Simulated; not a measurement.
# TeH₂ with CS₂: structure and interaction energy

Aim: relax the pair, then compute its interaction energy with counterpoise at many levels, up to CCSD(T).

Program: an electronic-structure code, Gaussian basis. Level of theory: PBE0-D4 structure, single points in def2-TZVPPD. These are calculated values, not measurements.

Levels: PBE-D4, revPBE-D4, BLYP-D4, r2SCAN-D4, B97M-V, PBE0-D4, B3LYP-D4, HSE06-D4, wB97X-V, wB97M-V, B2PLYP, Hartree-Fock, MP2, CCSD, CCSD(T). The reference is CCSD(T) extrapolated to the basis limit. For elements past Ar these valence bases correlate outer-core shells poorly, so that limit is rough.

Cores are frozen in the correlated methods. Filled d shells of the heavier atoms are correlated. Core potentials replace the inner electrons past krypton, and spin-orbit coupling is left out. B3LYP uses VWN-RPA correlation. B2PLYP carries no dispersion term here.

176 further runs of the same task are left out: 176 set aside as unsound or not needed. Runs told in other sessions of the task aren't counted.

## (1) The starting structure

The pair, from a GFN2-xTB docking trial: 6 atoms, charge 0, spin multiplicity 1.

Atoms are counted from 1 here; the program's logs count them from 0.

Bond lengths: Te1–H2 1.641 Å, Te1–H3 1.642 Å, S4–C5 1.552 Å, C5–S6 1.550 Å. Angles: H2–Te1–H3 87.6°, S4–C5–S6 179.7°.

Coordinates:

```csv
atom,x (Å),y (Å),z (Å)
Te1,0.1330,-0.6363,-1.7164
H2,-0.9673,-0.2108,-2.8564
H3,0.9550,0.7326,-2.0976
S4,1.1419,-0.8849,2.6185
C5,-0.0398,0.0403,2.2250
S6,-1.2228,0.9590,1.8268
```

Atoms 1 to 3 are fragment A (TeH₂), the rest fragment B (CS₂).

## (2) A first relaxation in a small basis

pre/in.yaml

```yaml
crystal:
  periodic: [false, false, false]
  atoms:
    - {symbol: Te, position_ang: [0.133000, -0.636300, -1.716400]}
    - {symbol: H, position_ang: [-0.967300, -0.210800, -2.856400]}
    - {symbol: H, position_ang: [0.955000, 0.732600, -2.097600]}
    - {symbol: S, position_ang: [1.141900, -0.884900, 2.618500]}
    - {symbol: C, position_ang: [-0.039800, 0.040300, 2.225000]}
    - {symbol: S, position_ang: [-1.222800, 0.959000, 1.826800]}
basis:
  gaussian: {orbitals: def2-SVP}
hamiltonian: {xc: pbe, dispersion: d4}
relax: {f_tol: 0.03, max_steps: 250}
```

Command:

```sh
$ dft run in.yaml --threads 4 --pin off --events-out ev --progress --plain --max-ram 9574MiB
```

Standard output, cut to the lines that bear on the results:

```text
Functional definition: PBE
  name "PBE"
  cite "Perdew, Burke & Ernzerhof, Phys. Rev. Lett. 77, 3865 (1996) doi:10.1103/PhysRevLett.77.3865"
  parent pbe
[...]
1004 factors; their error is unknown
[...]
mean field -30014.65589496 eV, -1103.0182594754 hartree, gradient 3.8e-5 eV, S^2 0.000000; 0 other end points of the search recorded, 0 dependent functions left out
[...]
reference -30014.65592437 eV, -1103.0182605563 hartree; 32, 32 occupied and 54, 54 virtual orbitals, 1004 factors
relax step   1: F+E_penalty+E_count = -30014.82544676 eV  Δ(F+E_penalty+E_count) = +0.000e0 eV  max|allowed force component| = 8.307e-1 eV/Å  Δτ_max = 0.0000 Å  (26 SCF iters, accepted)
[...]
reference -30014.74147336 eV, -1103.0214044235 hartree; 32, 32 occupied and 54, 54 virtual orbitals, 1004 factors
Total energy: -30014.92066730 eV, -1103.0279896794 hartree
Atom 0 at    -0.193913    -0.732968    -1.631009 Å, force     0.003533     0.006824    -0.006624 eV/Å
Atom 1 at    -0.474043    -0.380326    -3.254716 Å, force     0.001075    -0.004123     0.001809 eV/Å
Atom 2 at     0.864822     0.567795    -1.543765 Å, force    -0.005201    -0.002275     0.001097 eV/Å
Atom 3 at     1.148470    -0.741997     1.766490 Å, force     0.002461    -0.003634     0.005446 eV/Å
Atom 4 at    -0.066911     0.183015     2.143672 Å, force    -0.017647     0.013229    -0.003964 eV/Å
Atom 5 at    -1.278425     1.104380     2.519228 Å, force     0.015778    -0.010022     0.002237 eV/Å
Dipole moment:    -0.006083     0.069839     0.042528 e Å
```

Wall time 10 s (4 threads of Intel Xeon Platinum 8375C at 2.90GHz, shared host).

The steps of the relaxation:

```csv
step,energy from step 1 (eV),largest force component (eV/Å)
1,0.0000,0.8307
2,-0.0463,0.2455
3,-0.0601,0.1421
4,-0.0609,0.2850
5,-0.0668,0.1283
6,-0.0700,0.1925
7,-0.0690,0.5322
8,-0.0769,0.0936
9,-0.0789,0.0618
10,-0.0849,0.2188
11,-0.0898,0.2365
12,-0.0925,0.1753
13,-0.0916,0.0936
14,-0.0947,0.0718
15,-0.0952,0.0176
```

Distances of close pairs at the start and the end, largest changes first:

```csv
bond,before (Å),after (Å),change (Å)
Te1–H2,1.641,1.685,+0.044
Te1–H3,1.642,1.679,+0.038
S4–C5,1.552,1.573,+0.022
C5–S6,1.550,1.568,+0.018
```

## (3) Relaxation at PBE0-D4

relax/in.yaml

```yaml
crystal:
  periodic: [false, false, false]
  atoms:
    - {symbol: Te, position_ang: [-0.193913, -0.732968, -1.631009]}
    - {symbol: H, position_ang: [-0.474043, -0.380326, -3.254716]}
    - {symbol: H, position_ang: [0.864822, 0.567795, -1.543765]}
    - {symbol: S, position_ang: [1.148470, -0.741997, 1.766490]}
    - {symbol: C, position_ang: [-0.066911, 0.183015, 2.143672]}
    - {symbol: S, position_ang: [-1.278425, 1.104380, 2.519228]}
basis:
  gaussian: {orbitals: def2-TZVP}
hamiltonian: {xc: pbe0, dispersion: d4}
relax: {f_tol: 0.005, max_steps: 200}
```

Command:

```sh
$ dft run in.yaml --threads 4 --pin off --events-out ev --progress --plain --max-ram 9574MiB
```

Standard output:

```text
Functional definition: PBE0
  name "PBE0"
  cite "Adamo & Barone, J. Chem. Phys. 110, 6158 (1999) doi:10.1063/1.478522"
[... 2 set-up lines as earlier in the session ...]
  parameter a = 0.25
  parameter kappa = 0.804
  parameter beta = 0.06672455060314922
  exchange = (1 - a)*pbe_x(kappa = kappa, mu = beta*pi^2/3) + a*exact_x
  correlation = pbe_c(beta = beta)
1248 factors; their error is unknown
mean field evaluation 1: about -30023.3263 eV, gradient 3.0e1 eV
mean field evaluation 2: about -30017.1862 eV, gradient 5.5e1 eV
mean field evaluation 4: about -30025.4711 eV, gradient 1.6e0 eV
mean field evaluation 8: about -30025.6835 eV, gradient 5.3e-1 eV
mean field evaluation 16: about -30025.6838 eV, gradient 6.0e-5 eV
mean field -30025.68382594 eV, -1103.4235284640 hartree, gradient 6.0e-5 eV, S^2 0.000000; 0 other end points of the search recorded, 0 dependent functions left out
the calculation of the forces begins
reference -30025.68385700 eV, -1103.4235296053 hartree; 32, 32 occupied and 135, 135 virtual orbitals, 1248 factors
relax step   1: F+E_penalty+E_count = -30025.84114626 eV  Δ(F+E_penalty+E_count) = +0.000e0 eV  max|allowed force component| = 9.113e-1 eV/Å  Δτ_max = 0.0000 Å  (30 SCF iters, accepted)
these checks for a lower state are left out or cut short: starts, cluster_reference, orbital_swaps, neighbouring_geometries, increment
1248 factors; their error is unknown
mean field -30025.71394528 eV, -1103.4246353291 hartree, gradient 2.2e-5 eV, S^2 0.000000; 0 other end points of the search recorded, 0 dependent functions left out
the calculation of the forces begins
reference -30025.71397656 eV, -1103.4246364787 hartree; 32, 32 occupied and 135, 135 virtual orbitals, 1248 factors
relax step   2: F+E_penalty+E_count = -30025.86514454 eV  Δ(F+E_penalty+E_count) = -2.400e-2 eV  max|allowed force component| = 5.450e-1 eV/Å  Δτ_max = 0.1542 Å  (32 SCF iters, accepted)
these checks for a lower state are left out or cut short: starts, cluster_reference, orbital_swaps, neighbouring_geometries, increment
1248 factors; their error is unknown
mean field -30025.71888221 eV, -1103.4248167578 hartree, gradient 1.0e-5 eV, S^2 0.000000; 0 other end points of the search recorded, 0 dependent functions left out
the calculation of the forces begins
reference -30025.71891325 eV, -1103.4248178986 hartree; 32, 32 occupied and 135, 135 virtual orbitals, 1248 factors
relax step   3: F+E_penalty+E_count = -30025.87433690 eV  Δ(F+E_penalty+E_count) = -9.192e-3 eV  max|allowed force component| = 3.899e-1 eV/Å  Δτ_max = 0.0527 Å  (34 SCF iters, accepted)
[... from here on, the SCF cycles and remarks between the steps are left out ...]
relax step   4: F+E_penalty+E_count = -30025.87910118 eV  Δ(F+E_penalty+E_count) = -4.764e-3 eV  max|allowed force component| = 7.661e-2 eV/Å  Δτ_max = 0.0467 Å  (34 SCF iters, accepted)
relax step   5: F+E_penalty+E_count = -30025.87946054 eV  Δ(F+E_penalty+E_count) = -3.594e-4 eV  max|allowed force component| = 4.272e-2 eV/Å  Δτ_max = 0.0678 Å  (33 SCF iters, accepted)
relax step   6: F+E_penalty+E_count = -30025.87967787 eV  Δ(F+E_penalty+E_count) = -2.173e-4 eV  max|allowed force component| = 4.112e-2 eV/Å  Δτ_max = 0.0378 Å  (34 SCF iters, accepted)
relax step   7: F+E_penalty+E_count = -30025.87987047 eV  Δ(F+E_penalty+E_count) = -1.926e-4 eV  max|allowed force component| = 1.229e-2 eV/Å  Δτ_max = 0.0170 Å  (34 SCF iters, accepted)
relax step   8: F+E_penalty+E_count = -30025.87989500 eV  Δ(F+E_penalty+E_count) = -2.453e-5 eV  max|allowed force component| = 8.941e-3 eV/Å  Δτ_max = 0.0042 Å  (35 SCF iters, accepted)
relax step   9: F+E_penalty+E_count = -30025.88005045 eV  Δ(F+E_penalty+E_count) = -1.554e-4 eV  max|allowed force component| = 2.699e-2 eV/Å  Δτ_max = 0.0550 Å  (33 SCF iters, accepted)
relax step  10: F+E_penalty+E_count = -30025.88002225 eV  Δ(F+E_penalty+E_count) = +2.820e-5 eV  max|allowed force component| = 4.924e-2 eV/Å  Δτ_max = 0.0511 Å  (33 SCF iters, rejected (line search))
relax step  11: F+E_penalty+E_count = -30025.88014060 eV  Δ(F+E_penalty+E_count) = -9.015e-5 eV  max|allowed force component| = 1.331e-2 eV/Å  Δτ_max = 0.0251 Å  (34 SCF iters, accepted)
relax step  12: F+E_penalty+E_count = -30025.88019469 eV  Δ(F+E_penalty+E_count) = -5.409e-5 eV  max|allowed force component| = 4.698e-2 eV/Å  Δτ_max = 0.0654 Å  (33 SCF iters, accepted)
relax step  13: F+E_penalty+E_count = -30025.88026817 eV  Δ(F+E_penalty+E_count) = -7.348e-5 eV  max|allowed force component| = 1.908e-2 eV/Å  Δτ_max = 0.0078 Å  (35 SCF iters, accepted)
relax step  14: F+E_penalty+E_count = -30025.88033063 eV  Δ(F+E_penalty+E_count) = -6.245e-5 eV  max|allowed force component| = 1.266e-2 eV/Å  Δτ_max = 0.0095 Å  (35 SCF iters, accepted)
relax step  15: F+E_penalty+E_count = -30025.88031394 eV  Δ(F+E_penalty+E_count) = +1.669e-5 eV  max|allowed force component| = 5.427e-2 eV/Å  Δτ_max = 0.0122 Å  (36 SCF iters, rejected (line search))
relax step  16: F+E_penalty+E_count = -30025.88036052 eV  Δ(F+E_penalty+E_count) = -2.990e-5 eV  max|allowed force component| = 6.495e-3 eV/Å  Δτ_max = 0.0060 Å  (35 SCF iters, accepted)
relax step  17: F+E_penalty+E_count = -30025.88046553 eV  Δ(F+E_penalty+E_count) = -1.050e-4 eV  max|allowed force component| = 1.391e-2 eV/Å  Δτ_max = 0.0475 Å  (34 SCF iters, accepted)
relax step  18: F+E_penalty+E_count = -30025.88043252 eV  Δ(F+E_penalty+E_count) = +3.301e-5 eV  max|allowed force component| = 6.473e-2 eV/Å  Δτ_max = 0.0636 Å  (33 SCF iters, rejected (line search))
relax step  19: F+E_penalty+E_count = -30025.88052712 eV  Δ(F+E_penalty+E_count) = -6.159e-5 eV  max|allowed force component| = 1.521e-2 eV/Å  Δτ_max = 0.0310 Å  (35 SCF iters, accepted)
relax step  20: F+E_penalty+E_count = -30025.88039933 eV  Δ(F+E_penalty+E_count) = +1.278e-4 eV  max|allowed force component| = 7.062e-2 eV/Å  Δτ_max = 0.0747 Å  (32 SCF iters, rejected (line search))
relax step  21: F+E_penalty+E_count = -30025.88059056 eV  Δ(F+E_penalty+E_count) = -6.344e-5 eV  max|allowed force component| = 1.486e-2 eV/Å  Δτ_max = 0.0363 Å  (35 SCF iters, accepted)
relax step  22: F+E_penalty+E_count = -30025.88061956 eV  Δ(F+E_penalty+E_count) = -2.900e-5 eV  max|allowed force component| = 3.452e-2 eV/Å  Δτ_max = 0.0365 Å  (34 SCF iters, accepted)
relax step  23: F+E_penalty+E_count = -30025.88064384 eV  Δ(F+E_penalty+E_count) = -2.428e-5 eV  max|allowed force component| = 2.756e-2 eV/Å  Δτ_max = 0.0086 Å  (35 SCF iters, accepted)
relax step  24: F+E_penalty+E_count = -30025.88068875 eV  Δ(F+E_penalty+E_count) = -4.491e-5 eV  max|allowed force component| = 9.835e-3 eV/Å  Δτ_max = 0.0058 Å  (35 SCF iters, accepted)
relax step  25: F+E_penalty+E_count = -30025.88073885 eV  Δ(F+E_penalty+E_count) = -5.010e-5 eV  max|allowed force component| = 5.937e-3 eV/Å  Δτ_max = 0.0291 Å  (34 SCF iters, accepted)
relax step  26: F+E_penalty+E_count = -30025.88057642 eV  Δ(F+E_penalty+E_count) = +1.624e-4 eV  max|allowed force component| = 9.602e-2 eV/Å  Δτ_max = 0.0928 Å  (32 SCF iters, rejected (line search))
relax step  27: F+E_penalty+E_count = -30025.88079221 eV  Δ(F+E_penalty+E_count) = -5.335e-5 eV  max|allowed force component| = 1.714e-2 eV/Å  Δτ_max = 0.0446 Å  (35 SCF iters, accepted)
relax step  28: F+E_penalty+E_count = -30025.88078996 eV  Δ(F+E_penalty+E_count) = +2.249e-6 eV  max|allowed force component| = 4.468e-2 eV/Å  Δτ_max = 0.0431 Å  (34 SCF iters, rejected (line search))
relax step  29: F+E_penalty+E_count = -30025.88079827 eV  Δ(F+E_penalty+E_count) = -6.060e-6 eV  max|allowed force component| = 1.042e-2 eV/Å  Δτ_max = 0.0210 Å  (34 SCF iters, accepted)
relax step  30: F+E_penalty+E_count = -30025.88086237 eV  Δ(F+E_penalty+E_count) = -6.410e-5 eV  max|allowed force component| = 1.506e-2 eV/Å  Δτ_max = 0.0409 Å  (34 SCF iters, accepted)
relax step  31: F+E_penalty+E_count = -30025.88087129 eV  Δ(F+E_penalty+E_count) = -8.926e-6 eV  max|allowed force component| = 1.337e-2 eV/Å  Δτ_max = 0.0077 Å  (35 SCF iters, accepted)
relax step  32: F+E_penalty+E_count = -30025.88089455 eV  Δ(F+E_penalty+E_count) = -2.326e-5 eV  max|allowed force component| = 7.043e-3 eV/Å  Δτ_max = 0.0238 Å  (34 SCF iters, accepted)
relax step  33: F+E_penalty+E_count = -30025.88090620 eV  Δ(F+E_penalty+E_count) = -1.165e-5 eV  max|allowed force component| = 1.095e-2 eV/Å  Δτ_max = 0.0280 Å  (34 SCF iters, accepted)
relax step  34: F+E_penalty+E_count = -30025.88091389 eV  Δ(F+E_penalty+E_count) = -7.693e-6 eV  max|allowed force component| = 9.912e-3 eV/Å  Δτ_max = 0.0140 Å  (36 SCF iters, accepted)
relax step  35: F+E_penalty+E_count = -30025.88091918 eV  Δ(F+E_penalty+E_count) = -5.294e-6 eV  max|allowed force component| = 1.165e-2 eV/Å  Δτ_max = 0.0308 Å  (35 SCF iters, accepted)
relax step  36: F+E_penalty+E_count = -30025.88086318 eV  Δ(F+E_penalty+E_count) = +5.600e-5 eV  max|allowed force component| = 4.573e-2 eV/Å  Δτ_max = 0.0411 Å  (35 SCF iters, rejected (line search))
relax step  37: F+E_penalty+E_count = -30025.88093205 eV  Δ(F+E_penalty+E_count) = -1.286e-5 eV  max|allowed force component| = 4.450e-3 eV/Å  Δτ_max = 0.0033 Å  (36 SCF iters, accepted)
relax step  38: F+E_penalty+E_count = -30025.88093615 eV  Δ(F+E_penalty+E_count) = -4.101e-6 eV  max|allowed force component| = 4.341e-3 eV/Å  Δτ_max = 0.0098 Å  (36 SCF iters, accepted)
relax step  39: F+E_penalty+E_count = -30025.88093895 eV  Δ(F+E_penalty+E_count) = -2.808e-6 eV  max|allowed force component| = 6.515e-3 eV/Å  Δτ_max = 0.0141 Å  (36 SCF iters, accepted)
relax step  40: F+E_penalty+E_count = -30025.88094069 eV  Δ(F+E_penalty+E_count) = -1.731e-6 eV  max|allowed force component| = 4.977e-3 eV/Å  Δτ_max = 0.0046 Å  (37 SCF iters, accepted)
these checks for a lower state are left out or cut short: starts, cluster_reference, orbital_swaps, neighbouring_geometries, increment
1248 factors; their error is unknown
mean field -30025.72191605 eV, -1103.4249282495 hartree, gradient 1.0e-5 eV, S^2 0.000000; 0 other end points of the search recorded, 0 dependent functions left out
the calculation of the forces begins
reference -30025.72194680 eV, -1103.4249293795 hartree; 32, 32 occupied and 135, 135 virtual orbitals, 1248 factors
relax step  41: F+E_penalty+E_count = -30025.88094313 eV  Δ(F+E_penalty+E_count) = -2.447e-6 eV  max|allowed force component| = 1.521e-3 eV/Å  Δτ_max = 0.0082 Å  (36 SCF iters, accepted)
1248 factors; their error is unknown
mean field evaluation 320: about -30025.7219 eV, gradient 7.3e-5 eV
mean field -30025.72191605 eV, -1103.4249282495 hartree, gradient 1.0e-5 eV, S^2 0.000000; 1 other end points of the search recorded, 0 dependent functions left out
the calculation of the forces begins
reference -30025.72194680 eV, -1103.4249293795 hartree; 32, 32 occupied and 135, 135 virtual orbitals, 1248 factors
Total energy: -30025.88097388 eV, -1103.4307735170 hartree
Atom 0 at     0.021886    -0.861357    -1.719813 Å, force     0.000184     0.000574     0.000072 eV/Å
Atom 1 at    -0.403120    -0.315530    -3.226488 Å, force    -0.000059    -0.000050     0.000068 eV/Å
Atom 2 at     0.318199     0.691853    -1.230956 Å, force    -0.000115    -0.000500    -0.000151 eV/Å
Atom 3 at     1.128617    -0.911410     1.915724 Å, force     0.001521    -0.001348    -0.000189 eV/Å
Atom 4 at     0.020136     0.162012     2.062292 Å, force    -0.001495     0.001077     0.000242 eV/Å
Atom 5 at    -1.085718     1.234330     2.199142 Å, force    -0.000037     0.000247    -0.000041 eV/Å
Dipole moment:    -0.023286     0.059228     0.036489 e Å
```

Run time: 76 s. Hardware: 4 threads of Intel Xeon Platinum 8375C at 2.90GHz, shared host.

Step by step: (not every step is listed)

```csv
step,energy from step 1 (eV),largest force component (eV/Å)
1,0.0000,0.9113
2,-0.0240,0.5450
3,-0.0332,0.3899
4,-0.0380,0.0766
5,-0.0383,0.0427
6,-0.0385,0.0411
7,-0.0387,0.0123
8,-0.0387,0.0089
9,-0.0389,0.0270
11,-0.0390,0.0133
13,-0.0391,0.0191
15,-0.0392,0.0543
17,-0.0393,0.0139
19,-0.0394,0.0152
21,-0.0394,0.0149
23,-0.0395,0.0276
25,-0.0396,0.0059
27,-0.0396,0.0171
29,-0.0397,0.0104
31,-0.0397,0.0134
33,-0.0398,0.0110
35,-0.0398,0.0116
36,-0.0397,0.0457
37,-0.0398,0.0044
38,-0.0398,0.0043
39,-0.0398,0.0065
40,-0.0398,0.0050
41,-0.0398,0.0015
```

Distances of close pairs at the start and the end, largest changes first:

```csv
bond,before (Å),after (Å),change (Å)
Te1–H2,1.685,1.658,-0.027
Te1–H3,1.679,1.655,-0.024
S4–C5,1.573,1.550,-0.023
C5–S6,1.568,1.546,-0.021
```

The shortest distance between the fragments is H3–C5, 3.35 Å; measured against covalent radii the tightest is Te1–S4, 3.80 Å.

Counterpoise needs three runs a level at this geometry: the pair (ab), and each fragment in the basis of the whole pair, with ghost atoms in place of the other (a, b).

## (4) PBE-D4/def2-TZVPPD

ab/in.yaml

```yaml
crystal:
  periodic: [false, false, false]
  atoms:
    - {symbol: Te, position_ang: [0.021886, -0.861357, -1.719813]}
    - {symbol: H, position_ang: [-0.403120, -0.315530, -3.226488]}
    - {symbol: H, position_ang: [0.318199, 0.691853, -1.230956]}
    - {symbol: S, position_ang: [1.128617, -0.911410, 1.915724]}
    - {symbol: C, position_ang: [0.020136, 0.162012, 2.062292]}
    - {symbol: S, position_ang: [-1.085718, 1.234330, 2.199142]}
basis:
  gaussian: {orbitals: "def2-TZVPPD.json"}
hamiltonian: {xc: pbe, dispersion: d4}
```

a/in.yaml

```yaml
crystal:
  periodic: [false, false, false]
  atoms:
    - {symbol: Te, position_ang: [0.021886, -0.861357, -1.719813]}
    - {symbol: H, position_ang: [-0.403120, -0.315530, -3.226488]}
    - {symbol: H, position_ang: [0.318199, 0.691853, -1.230956]}
basis:
  gaussian:
    orbitals: "def2-TZVPPD.json"
    ghost_atoms:
      - {symbol: S, position_ang: [1.128617, -0.911410, 1.915724]}
      - {symbol: C, position_ang: [0.020136, 0.162012, 2.062292]}
      - {symbol: S, position_ang: [-1.085718, 1.234330, 2.199142]}
hamiltonian: {xc: pbe, dispersion: d4}
```

b/in.yaml

```yaml
crystal:
  periodic: [false, false, false]
  atoms:
    - {symbol: S, position_ang: [1.128617, -0.911410, 1.915724]}
    - {symbol: C, position_ang: [0.020136, 0.162012, 2.062292]}
    - {symbol: S, position_ang: [-1.085718, 1.234330, 2.199142]}
basis:
  gaussian:
    orbitals: "def2-TZVPPD.json"
    ghost_atoms:
      - {symbol: Te, position_ang: [0.021886, -0.861357, -1.719813]}
      - {symbol: H, position_ang: [-0.403120, -0.315530, -3.226488]}
      - {symbol: H, position_ang: [0.318199, 0.691853, -1.230956]}
hamiltonian: {xc: pbe, dispersion: d4}
```

The basis file named in the input lies beside it (Basis Set Exchange, JSON).

One command serves all of them, each in its own folder.

Command:

```sh
$ dft run in.yaml --threads 4 --pin off --events-out ev --progress --plain --max-ram 9574MiB
```

Output in ab, cut to the lines that bear on the results:

```text
[... 4 set-up lines as earlier in the session ...]
[...]
1377 factors; their error is unknown
[...]
mean field -30023.81278073 eV, -1103.3547688208 hartree, gradient 6.3e-5 eV, S^2 0.000000; 0 other end points of the search recorded, 0 dependent functions left out
reference -30023.81285222 eV, -1103.3547714477 hartree; 32, 32 occupied and 200, 200 virtual orbitals, 1377 factors
Total energy: -30023.99347036 eV, -1103.3614090419 hartree
```

a printed, cut to the lines that bear on the results:

```text
[... 4 set-up lines as earlier in the session ...]
[...]
1353 factors; their error is unknown
[...]
mean field -7325.28645334 eV, -269.1993119029 hartree, gradient 3.5e-5 eV, S^2 0.000000; 0 other end points of the search recorded, 0 dependent functions left out
reference -7325.28650397 eV, -269.1993137635 hartree; 13, 13 occupied and 219, 219 virtual orbitals, 1353 factors
Total energy: -7325.31044423 eV, -269.2001935518 hartree
```

b printed, cut to the lines that bear on the results:

```text
[... 4 set-up lines as earlier in the session ...]
[...]
1244 factors; their error is unknown
[...]
mean field -22698.50822779 eV, -834.1547917699 hartree, gradient 4.8e-5 eV, S^2 0.000000; 0 other end points of the search recorded, 0 dependent functions left out
reference -22698.50828995 eV, -834.1547940541 hartree; 19, 19 occupied and 213, 213 virtual orbitals, 1244 factors
Total energy: -22698.58537175 eV, -834.1576267581 hartree
```

Wall times: 1.5 s (ab), 1.1 s (a), 1.4 s (b) on 4 threads of Intel Xeon Platinum 8375C at 2.90GHz, shared host.

E(ab) − E(a) − E(b) = -98 meV.

(Continued in part 2 of 4.)
